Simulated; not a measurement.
# C2HCl2In: one molecule under many settings

How do the results and run time of C2HCl2In respond when the settings are drawn wide?

Computed with an electronic-structure code, Gaussian basis. Level: the settings change from run to run.

### 1 The relaxed structure

The structure was relaxed beforehand with PBE0-D4 in a triple-zeta def2 set. In takes a core potential in def2 sets; no spin-orbit term is included.

SMILES `C#[C][In]([Cl])[Cl]`, 6 atoms, charge 0, spin multiplicity 1.

Atoms are counted from 1 here; the program's logs count them from 0.

Bond lengths: C1–C2 1.206 Å, C1–H6 1.067 Å, C2–In3 2.054 Å, In3–Cl4 2.301 Å, In3–Cl5 2.301 Å. Angles: C2–C1–H6 180.0°, C1–C2–In3 179.9°, C2–In3–Cl4 122.8°, C2–In3–Cl5 122.8°, Cl4–In3–Cl5 114.4°.

Geometry (Å):

```tsv
atom	x (Å)	y (Å)	z (Å)
C1	-0.1371	0.2338	2.0512
C2	-0.0580	0.0980	0.8551
In3	0.0787	-0.1343	-1.1810
Cl4	-0.3590	-2.1301	-2.2401
Cl5	0.6824	1.5788	-2.5942
H6	-0.2070	0.3538	3.1090
```

### 2 SPW92/x2c-TZVPPall

Set apart from the defaults: coordinates scaled by 0.96, high accuracy.

Input file in.yaml:

```yaml
crystal:
  periodic: [false, false, false]
  atoms:
    - {symbol: C, position_ang: [-0.131643, 0.224416, 1.969155]}
    - {symbol: C, position_ang: [-0.055650, 0.094114, 0.820861]}
    - {symbol: In, position_ang: [0.075506, -0.128928, -1.133793]}
    - {symbol: Cl, position_ang: [-0.344610, -2.044934, -2.150458]}
    - {symbol: Cl, position_ang: [0.655150, 1.515688, -2.490398]}
    - {symbol: H, position_ang: [-0.198745, 0.339653, 2.984632]}
basis:
  gaussian: {orbitals: x2c-TZVPPall}
hamiltonian: {xc: {name: SPW92}}
accuracy: high
output: {forces: true}
```

On the command line:

```bash
$ dft run in.yaml --threads 4 --pin off --events-out ev --progress --plain --max-ram 10444MiB
```

Standard output:

```text
Functional definition: SPW92
  name "SPW92"
  cite "Dirac, Proc. Camb. Phil. Soc. 26, 376 (1930) doi:10.1017/S0305004100016108"
  cite "Slater, Phys. Rev. 81, 385 (1951) doi:10.1103/PhysRev.81.385"
  cite "Perdew & Wang, Phys. Rev. B 45, 13244 (1992) doi:10.1103/PhysRevB.45.13244"
  exchange = slater_x
  correlation = pw_c
3464 factors; integrals over basis functions are off by at most 8.4e-9 eV
mean field evaluation 1: about -186976.5021 eV, gradient 6.7e1 eV
mean field evaluation 2: about -186915.4880 eV, gradient 1.5e2 eV
mean field evaluation 4: about -186985.5065 eV, gradient 2.8e1 eV
mean field evaluation 8: about -186987.2261 eV, gradient 1.3e-1 eV
mean field evaluation 16: about -186987.2248 eV, gradient 4.6e-5 eV
mean field -186987.22483108 eV, -6871.6537680490 hartree, gradient 8.0e-8 eV, S^2 0.000000; 0 other end points of the search recorded, 0 dependent functions left out
the calculation of the forces begins
reference -186987.22483465 eV, -6871.6537681800 hartree; 48, 48 occupied and 172, 172 virtual orbitals, 3464 factors
Total energy: -186987.22483465 eV, -6871.6537681800 hartree
Relativity: scalar
Atom 0 at    -0.131643     0.224416     1.969155 Å, force    -0.254499     0.436163     3.841597 eV/Å
Atom 1 at    -0.055650     0.094114     0.820861 Å, force     0.313487    -0.537725    -4.742073 eV/Å
Atom 2 at     0.075506    -0.128928    -1.133793 Å, force    -0.021491     0.036086     0.312321 eV/Å
Atom 3 at    -0.344610    -2.044934    -2.150458 Å, force    -0.269708    -1.244991    -0.694464 eV/Å
Atom 4 at     0.655150     1.515688    -2.490398 Å, force     0.377762     1.061031    -0.914418 eV/Å
Atom 5 at    -0.198745     0.339653     2.984632 Å, force    -0.145551     0.249436     2.197037 eV/Å
Dipole moment:    -0.032604     0.055842     0.489342 e Å
```

Run time: 9.5 s. Hardware: 4 threads of Arm Neoverse V2, shared host; peak memory 0.99 GiB.

Largest force 4.783 eV/Å, dipole 2.37 D.

### 3 revPBE0/def2-SVP

This run has a grid of angular degree 11, D4 dispersion.

Input file in.yaml:

```yaml
crystal:
  periodic: [false, false, false]
  atoms:
    - {symbol: C, position_ang: [-0.137128, 0.233767, 2.051203]}
    - {symbol: C, position_ang: [-0.057968, 0.098036, 0.855064]}
    - {symbol: In, position_ang: [0.078652, -0.134299, -1.181034]}
    - {symbol: Cl, position_ang: [-0.358968, -2.130139, -2.240060]}
    - {symbol: Cl, position_ang: [0.682448, 1.578841, -2.594164]}
    - {symbol: H, position_ang: [-0.207026, 0.353806, 3.108992]}
basis:
  gaussian: {orbitals: def2-SVP, final_grid: {core_spheres: 5, valence_spheres: 4, degree: 11}}
hamiltonian: {xc: {name: revPBE0}, dispersion: d4}
```

The command is unchanged.

Standard output:

```text
Functional definition: revPBE0
  name "revPBE0"
  cite "Zhang & Yang, Phys. Rev. Lett. 80, 890 (1998) doi:10.1103/PhysRevLett.80.890"
  cite "Adamo & Barone, J. Chem. Phys. 110, 6158 (1999) doi:10.1063/1.478522"
  cite "Perdew, Burke & Ernzerhof, Phys. Rev. Lett. 77, 3865 (1996) doi:10.1103/PhysRevLett.77.3865"
  parameter a = 0.25
  parameter kappa = 1.245
  parameter beta = 0.06672455060314922
  exchange = (1 - a)*pbe_x(kappa = kappa, mu = beta*pi^2/3) + a*exact_x
  correlation = pbe_c(beta = beta)
998 factors; integrals over basis functions are off by at most 1.3e-3 eV
mean field evaluation 1: about -32291.7269 eV, gradient 4.1e1 eV
mean field evaluation 2: about -32288.4943 eV, gradient 5.2e1 eV
mean field evaluation 4: about -32296.3898 eV, gradient 6.5e0 eV
mean field evaluation 8: about -32296.6958 eV, gradient 5.1e-1 eV
mean field evaluation 16: about -32296.6965 eV, gradient 3.4e-5 eV
mean field -32296.69653917 eV, -1186.8817063272 hartree, gradient 3.3e-5 eV, S^2 0.000000; 0 other end points of the search recorded, 0 dependent functions left out
reference -32296.69658699 eV, -1186.8817080849 hartree; 34, 34 occupied and 61, 61 virtual orbitals, 998 factors
Total energy: -32297.07604134 eV, -1186.8956527747 hartree
```

Run time: 0.6 s. Hardware: 4 threads of Arm Neoverse V2, shared host.

### 4 wB97X/def2-TZVPP

in.yaml, as its differences from that of step 3:

```diff
@@ -10,3 +10,3 @@
 basis:
-  gaussian: {orbitals: def2-SVP, final_grid: {core_spheres: 5, valence_spheres: 4, degree: 11}}
-hamiltonian: {xc: {name: revPBE0}, dispersion: d4}
+  gaussian: {orbitals: def2-TZVPP}
+hamiltonian: {xc: {name: wB97X}}
```

The command is unchanged.

Standard output:

```text
Functional definition: wB97X
  name "wB97X"
  cite "Chai & Head-Gordon, J. Chem. Phys. 128, 084106 (2008) doi:10.1063/1.2834918"
  cite "Becke, J. Chem. Phys. 107, 8554 (1997) doi:10.1063/1.475007"
  parameter omega = 0.3/bohr
  parameter cx = 0.157706
  parameter cx1 = 0.726479
  parameter cx2 = 1.04760
  parameter cx3 = -5.70635
  parameter cx4 = 13.2794
  parameter css1 = -4.33879
  parameter css2 = 18.2308
  parameter css3 = -31.7430
  parameter css4 = 17.2901
  parameter cos1 = 2.37031
  parameter cos2 = -11.3995
  parameter cos3 = 6.58405
  parameter cos4 = -3.78132
  # The coefficients of nought are those of the uniform gas.
  exchange = spin_sum(e_x_unif_sr(omega)*poly(b97_u_x, 1 - cx, cx1, cx2, cx3, cx4)) + cx*exact_x_sr(omega)
      + exact_x_lr(omega)
  correlation = spin_sum(e_c_pw_same_spin*poly(b97_u_same, 1, css1, css2, css3, css4))
      + integral(e_c_pw_opposite_spin*poly(b97_u_opposite, 1, cos1, cos2, cos3, cos4))
1476 factors; their error is unknown
263 factors; integrals over basis functions are off by at most 2.5e-5 eV
mean field evaluation 1: about -32308.1081 eV, gradient 4.1e1 eV
mean field evaluation 2: about -32310.0580 eV, gradient 3.2e1 eV
mean field evaluation 4: about -32312.1258 eV, gradient 1.1e0 eV
mean field evaluation 8: about -32312.1196 eV, gradient 3.6e-2 eV
mean field evaluation 16: about -32312.1819 eV, gradient 1.4e-4 eV
mean field -32312.18192039 eV, -1187.4507835907 hartree, gradient 2.8e-5 eV, S^2 0.000000; 0 other end points of the search recorded, 0 dependent functions left out
reference -32312.18187988 eV, -1187.4507821022 hartree; 34, 34 occupied and 176, 176 virtual orbitals, 1476 factors
Total energy: -32312.18187988 eV, -1187.4507821022 hartree
```

Run time: 5.5 s. Hardware: 4 threads of Arm Neoverse V2, shared host; peak memory 0.55 GiB.

### 5 r2SCANh/def2-SVPD

Set apart from the defaults: unrestricted orbitals, a grid of angular degree 11.

in.yaml, as its differences from that of step 4:

```diff
@@ -10,3 +10,4 @@
 basis:
-  gaussian: {orbitals: def2-TZVPP}
-hamiltonian: {xc: {name: wB97X}}
+  gaussian: {orbitals: def2-SVPD, final_grid: {core_spheres: 5, valence_spheres: 4, degree: 11}}
+magnetization: {spin_polarized: true, initial_magnetization: 0}
+hamiltonian: {xc: {name: r2SCANh}}
```

Launched as before.

Standard output:

```text
Functional definition: r2SCANh
  name "r2SCANh"
  cite "Bursch, Neugebauer, Ehlert & Grimme, J. Chem. Phys. 156, 134105 (2022) doi:10.1063/5.0086040"
  cite "Furness, Kaplan, Ning, Perdew & Sun, J. Phys. Chem. Lett. 11, 8208 (2020) doi:10.1021/acs.jpclett.0c02405"
  cite "Furness, Kaplan, Ning, Perdew & Sun, J. Phys. Chem. Lett. 11, 9248 (2020) doi:10.1021/acs.jpclett.0c03077"
  parent r2scan
  parameter a = 0.1
  parameter k0 = 0.174
  parameter k1 = 0.065
  parameter a1 = 4.9479
  exchange = (1 - a)*r2scan_x(k0 = k0, k1 = k1, a1 = a1) + a*exact_x
  correlation = r2scan_c
1403 factors; integrals over basis functions are off by at most 8.2e-4 eV
mean field evaluation 1: about -32293.8786 eV, gradient 3.2e1 eV
mean field evaluation 2: about -32284.5075 eV, gradient 5.0e1 eV
mean field evaluation 4: about -32299.1918 eV, gradient 7.8e0 eV
mean field evaluation 8: about -32299.6033 eV, gradient 4.8e-1 eV
mean field evaluation 16: about -32299.6044 eV, gradient 5.3e-5 eV
mean field -32299.60437856 eV, -1186.9885674540 hartree, gradient 5.3e-5 eV, S^2 0.000000; 0 other end points of the search recorded, 0 dependent functions left out
reference -32299.60440564 eV, -1186.9885684491 hartree; 34, 34 occupied and 100, 100 virtual orbitals, 1403 factors
Total energy: -32299.60440564 eV, -1186.9885684491 hartree
```

Run time: 3.2 s. Hardware: 4 threads of Arm Neoverse V2, shared host; peak memory 0.52 GiB.

⟨S²⟩ 0.000.

### 6 wB97X/ANO-RCC-VTZP

Set apart from the defaults: atoms shaken by 0.15 Å, a point charge of 1.00 e beside it, high accuracy.

Input file in.yaml:

```yaml
crystal:
  periodic: [false, false, false]
  atoms:
    - {symbol: C, position_ang: [-0.096594, 0.126576, 2.077181]}
    - {symbol: C, position_ang: [0.101391, 0.091271, 0.508978]}
    - {symbol: In, position_ang: [0.001017, -0.198208, -0.905802]}
    - {symbol: Cl, position_ang: [-0.112154, -2.312802, -2.232993]}
    - {symbol: Cl, position_ang: [0.505373, 1.639219, -2.242916]}
    - {symbol: H, position_ang: [-0.266098, 0.274584, 3.105262]}
basis:
  gaussian: {orbitals: ANO-RCC-VTZP, point_charges: [{charge: 1.00, position_ang: [5.226, -0.703, 0.593]}]}
hamiltonian: {xc: {name: wB97X}}
accuracy: high
output: {forces: true}
```

The command is unchanged.

Standard output:

```text
Functional definition: wB97X
  name "wB97X"
  cite "Chai & Head-Gordon, J. Chem. Phys. 128, 084106 (2008) doi:10.1063/1.2834918"
  cite "Becke, J. Chem. Phys. 107, 8554 (1997) doi:10.1063/1.475007"
  parameter omega = 0.3/bohr
  parameter cx = 0.157706
  parameter cx1 = 0.726479
  parameter cx2 = 1.04760
  parameter cx3 = -5.70635
  parameter cx4 = 13.2794
  parameter css1 = -4.33879
  parameter css2 = 18.2308
  parameter css3 = -31.7430
  parameter css4 = 17.2901
  parameter cos1 = 2.37031
  parameter cos2 = -11.3995
  parameter cos3 = 6.58405
  parameter cos4 = -3.78132
  # The coefficients of nought are those of the uniform gas.
  exchange = spin_sum(e_x_unif_sr(omega)*poly(b97_u_x, 1 - cx, cx1, cx2, cx3, cx4)) + cx*exact_x_sr(omega)
      + exact_x_lr(omega)
  correlation = spin_sum(e_c_pw_same_spin*poly(b97_u_same, 1, css1, css2, css3, css4))
      + integral(e_c_pw_opposite_spin*poly(b97_u_opposite, 1, cos1, cos2, cos3, cos4))
3653 factors; integrals over basis functions are off by at most 5.0e-9 eV
612 factors; integrals over basis functions are off by at most 1.5e-9 eV
mean field evaluation 1: about -187232.7210 eV, gradient 4.8e1 eV
mean field evaluation 2: about -187227.9096 eV, gradient 7.0e1 eV
mean field evaluation 4: about -187237.3201 eV, gradient 4.7e0 eV
mean field evaluation 8: about -187237.4373 eV, gradient 4.1e-1 eV
mean field evaluation 16: about -187237.4407 eV, gradient 3.1e-3 eV
mean field evaluation 32: about -187237.4407 eV, gradient 6.0e-7 eV
mean field -187237.44065597 eV, -6880.8490300113 hartree, gradient 3.1e-8 eV, S^2 0.000000; 0 other end points of the search recorded, 0 dependent functions left out
the calculation of the forces begins
reference -187237.44065019 eV, -6880.8490297988 hartree; 48, 48 occupied and 162, 162 virtual orbitals, 3653 factors
Total energy: -187237.44065019 eV, -6880.8490297988 hartree
Relativity: scalar
Atom 0 at    -0.096594     0.126576     2.077181 Å, force     1.778896    -0.568777   -14.980933 eV/Å
Atom 1 at     0.101391     0.091271     0.508978 Å, force     0.944468     7.845385    53.596236 eV/Å
Atom 2 at     0.001017    -0.198208    -0.905802 Å, force    -2.729169    -9.190578   -40.156115 eV/Å
Atom 3 at    -0.112154    -2.312802    -2.232993 Å, force     0.116695     1.702006     0.962546 eV/Å
Atom 4 at     0.505373     1.639219    -2.242916 Å, force     0.016702    -0.056873    -0.473861 eV/Å
Atom 5 at    -0.266098     0.274584     3.105262 Å, force    -0.140388     0.266584     1.105204 eV/Å
Dipole moment:    -0.438488     0.173711     1.243197 e Å
```

Wall time 4.6 min (4 threads of Arm Neoverse V2, shared host); peak memory 2.1 GiB.

Largest force 54.176 eV/Å, dipole 6.39 D.

### 7 B3LYP/ANO-RCC-VTZP

Set apart from the defaults: D3(BJ) with three-body dispersion, high accuracy, the search for lower states set to off.

Input file in.yaml:

```yaml
crystal:
  periodic: [false, false, false]
  atoms:
    - {symbol: C, position_ang: [-0.137128, 0.233767, 2.051203]}
    - {symbol: C, position_ang: [-0.057968, 0.098036, 0.855064]}
    - {symbol: In, position_ang: [0.078652, -0.134299, -1.181034]}
    - {symbol: Cl, position_ang: [-0.358968, -2.130139, -2.240060]}
    - {symbol: Cl, position_ang: [0.682448, 1.578841, -2.594164]}
    - {symbol: H, position_ang: [-0.207026, 0.353806, 3.108992]}
basis:
  gaussian: {orbitals: ANO-RCC-VTZP}
hamiltonian: {xc: {name: B3LYP}, dispersion: d3bjatm}
accuracy: high
scf: {lower_state_search: off}
output: {forces: true}
```

The command is unchanged.

Standard output:

```text
Functional definition: B3LYP
  name "B3LYP"
  cite "Stephens, Devlin, Chabalowski & Frisch, J. Phys. Chem. 98, 11623 (1994) doi:10.1021/j100096a001"
  cite "Becke, Phys. Rev. A 38, 3098 (1988) doi:10.1103/PhysRevA.38.3098"
  cite "Lee, Yang & Parr, Phys. Rev. B 37, 785 (1988) doi:10.1103/PhysRevB.37.785"
  cite "Vosko, Wilk & Nusair, Can. J. Phys. 58, 1200 (1980) doi:10.1139/p80-159"
  parameter a0 = 0.2
  parameter ax = 0.72
  parameter ac = 0.81
  exchange = (1 - a0 - ax)*slater_x + ax*b88_x + a0*exact_x
  correlation = (1 - ac)*vwn_rpa_c + ac*lyp_c
these checks for a lower state are left out or cut short: stability, starts, cluster_reference, orbital_swaps, neighbouring_geometries, increment
3618 factors; integrals over basis functions are off by at most 5.0e-9 eV
mean field evaluation 1: about -187240.1120 eV, gradient 5.4e1 eV
mean field evaluation 2: about -187224.1431 eV, gradient 9.1e1 eV
mean field evaluation 4: about -187246.8866 eV, gradient 1.3e1 eV
mean field evaluation 8: about -187247.3710 eV, gradient 8.0e-1 eV
mean field evaluation 16: about -187247.3726 eV, gradient 1.1e-4 eV
mean field -187247.37264131 eV, -6881.2140237404 hartree, gradient 7.4e-8 eV, S^2 0.000000; 0 other end points of the search recorded, 0 dependent functions left out
the calculation of the forces begins
reference -187247.37268835 eV, -6881.2140254691 hartree; 48, 48 occupied and 162, 162 virtual orbitals, 3618 factors
Total energy: -187247.67748985 eV, -6881.2252267177 hartree
Relativity: scalar
Atom 0 at    -0.137128     0.233767     2.051203 Å, force     0.000616    -0.000543    -0.005410 eV/Å
Atom 1 at    -0.057968     0.098036     0.855064 Å, force    -0.022229     0.038565     0.340640 eV/Å
Atom 2 at     0.078652    -0.134299    -1.181034 Å, force    -0.012248     0.020438     0.178790 eV/Å
Atom 3 at    -0.358968    -2.130139    -2.240060 Å, force    -0.067790    -0.308677    -0.163320 eV/Å
Atom 4 at     0.682448     1.578841    -2.594164 Å, force     0.093304     0.265131    -0.217886 eV/Å
Atom 5 at    -0.207026     0.353806     3.108992 Å, force     0.008348    -0.014914    -0.132814 eV/Å
Dipole moment:    -0.037545     0.064273     0.562893 e Å
Checks for a lower state left out: stability, starts, cluster_reference, orbital_swaps, neighbouring_geometries, increment
```

It took 3.2 min on 4 threads of Arm Neoverse V2, shared host; peak memory 1.5 GiB.

Largest force 0.356 eV/Å, dipole 2.73 D.

### 8 wB97M-V/x2c-TZVPPall

in.yaml, as its differences from that of step 7:

```diff
@@ -10,6 +10,3 @@
 basis:
-  gaussian: {orbitals: ANO-RCC-VTZP}
-hamiltonian: {xc: {name: B3LYP}, dispersion: d3bjatm}
-accuracy: high
-scf: {lower_state_search: off}
-output: {forces: true}
+  gaussian: {orbitals: x2c-TZVPPall}
+hamiltonian: {xc: {name: wB97M-V}}
```

The command is unchanged.

Standard output:

```text
Functional definition: wB97M-V
  name "wB97M-V"
  cite "Mardirossian & Head-Gordon, J. Chem. Phys. 144, 214110 (2016) doi:10.1063/1.4952647"
  cite "Becke, J. Chem. Phys. 107, 8554 (1997) doi:10.1063/1.475007"
  cite "Vydrov & Van Voorhis, J. Chem. Phys. 133, 244103 (2010) doi:10.1063/1.3521275"
  # Of w^i u^j: cxij and so on, Table III.
  parameter omega = 0.3/bohr
  parameter cx = 0.15
  parameter cx01 = 1.007
  parameter cx10 = 0.259
  parameter css00 = 0.443
  parameter css04 = -1.437
  parameter css10 = -4.535
  parameter css20 = -3.390
  parameter css43 = 4.278
  parameter cos00 = 1.000
  parameter cos10 = 1.358
  parameter cos20 = 2.924
  parameter cos21 = -8.812
  parameter cos60 = -1.390
  parameter cos61 = 9.142
  parameter b = 6.0
  parameter c = 0.01
  gx(w, u) = 1 - cx + cx01*u + cx10*w
  gss(w, u) = css00 + css04*u^4 + css10*w + css20*w^2 + css43*w^4*u^3
  gos(w, u) = cos00 + cos10*w + (cos20 + cos21*u)*w^2 + (cos60 + cos61*u)*w^6
  exchange = spin_sum(e_x_unif_sr(omega)*gx(b97_w, b97_u_x)) + cx*exact_x_sr(omega) + exact_x_lr(omega)
  correlation = spin_sum(e_c_pw_mod_same_spin*gss(b97_w, b97_u_same))
      + integral(e_c_pw_mod_opposite_spin*gos(b97_w_opposite, b97_u_opposite)) + vv10(b, c)
1661 factors; their error is unknown
259 factors; integrals over basis functions are off by at most 2.0e-5 eV
mean field evaluation 1: about -187230.2268 eV, gradient 4.2e1 eV
mean field evaluation 2: about -187231.9645 eV, gradient 3.4e1 eV
mean field evaluation 4: about -187234.3494 eV, gradient 1.6e0 eV
mean field evaluation 8: about -187234.3588 eV, gradient 3.4e-2 eV
mean field evaluation 16: about -187234.6221 eV, gradient 6.8e-5 eV
mean field -187234.62213340 eV, -6880.7454512174 hartree, gradient 6.8e-5 eV, S^2 0.000000; 0 other end points of the search recorded, 0 dependent functions left out
reference -187234.62218245 eV, -6880.7454530197 hartree; 48, 48 occupied and 172, 172 virtual orbitals, 1661 factors
Total energy: -187234.62218245 eV, -6880.7454530197 hartree
Relativity: scalar
```

Wall time 10 s (4 threads of Arm Neoverse V2, shared host); peak memory 0.8 GiB.

### 9 The runs in one table

```tsv
level	charge	multiplicity	geometry	functions	energy (eV)	time
SPW92/x2c-TZVPPall	0	1	scaled	220	-186987.225	9.5 s
revPBE0/def2-SVP	0	1	relaxed	95	-32297.076	0.6 s
wB97X/def2-TZVPP	0	1	relaxed	210	-32312.182	5.5 s
r2SCANh/def2-SVPD	0	1	relaxed	134	-32299.604	3.2 s
wB97X/ANO-RCC-VTZP	0	1	shaken, point charge	210	-187237.441	4.6 min
B3LYP/ANO-RCC-VTZP	0	1	relaxed	210	-187247.677	3.2 min
wB97M-V/x2c-TZVPPall	0	1	relaxed	220	-187234.622	10 s
```

### 10 What came out

| quantity | value |
| --- | --- |
| runs | 7 |
| quickest | revPBE0/def2-SVP, 0.6 s |
| slowest | wB97X/ANO-RCC-VTZP, 4.6 min |
| spread of total energies, same state and geometry | 154950.6 eV |

wB97X/ANO-RCC-VTZP took 458 times as long as revPBE0/def2-SVP. The jobs differ in tasks and options as well as level. The totals spread over 154951 eV; they can't be compared across methods or bases. Some of these runs are scalar-relativistic and others not, which shifts the totals of all-electron atoms past neon by eV; core potentials, where a basis has them, take the core out of the total altogether. At the PBE0-D4/def2-TZVP geometry and in the same state, runs without warnings or point charges leave forces up to 0.36 eV/Å (B3LYP/ANO-RCC-VTZP), against 4.8 eV/Å where the atoms were moved.
